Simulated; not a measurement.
# ZrNbCN (R3m): equation of state

Aim: energy against volume of ZrNbCN in PBEsol, for its equilibrium volume and stiffness.

Program: an electronic-structure code. These are calculated values, not measurements. Logs are shortened: lines on timing, memory, paths and dates and some standing lists are left out, and cuts for length are marked.

### 1 The structure

The structure is trigonal, space group R3m (No. 160). The conventional cell has a = 3.228 Å, b = 3.228 Å, c = 15.907 Å, α = 90.00°, β = 90.00°, γ = 120.00°. Nb (site symmetry 3m) is surrounded by 3 C at 2.23 Å and 3 N at 2.29 Å. Zr (site symmetry 3m) has 3 C at 2.30 Å and 3 N at 2.33 Å as nearest neighbours. Around N (site symmetry 3m) lie 3 Nb at 2.29 Å and 3 Zr at 2.33 Å. Around C (site symmetry 3m) lie 3 Nb at 2.23 Å and 3 Zr at 2.30 Å.

The cell comes from a database or a generator and needn't be the stable form of this composition.

### 2 Equation of state, PBEsol

Potentials or basis: all-electron LAPW, scalar-relativistic.

No new run: the results of the series are fitted here.

What came out:

```yaml
Equilibrium_volume: 11.48 Å³/atom
Bulk_modulus_at_fixed_shape_and_positions: 287 GPa
Pressure_derivative_of_the_bulk_modulus: 4.3
```

Energy against volume, from the lowest point:
```tsv
volume (Å³/atom)	energy (meV/atom)
11.245	4.59
11.484	0.00
11.723	4.35
11.962	16.72
12.202	36.28
12.441	62.27
12.680	94.03
```

Caveat: the cell was scaled at fixed shape and fractional positions, which overstates the stiffness of a crystal with free parameters, most of all of layers and chains.

The PBEsol equation of state behind this (4 atoms in its input) took 11 min of wall time on 2 threads of AMD EPYC 7R43 (Zen 3). The host was shared, and the program was a development build.
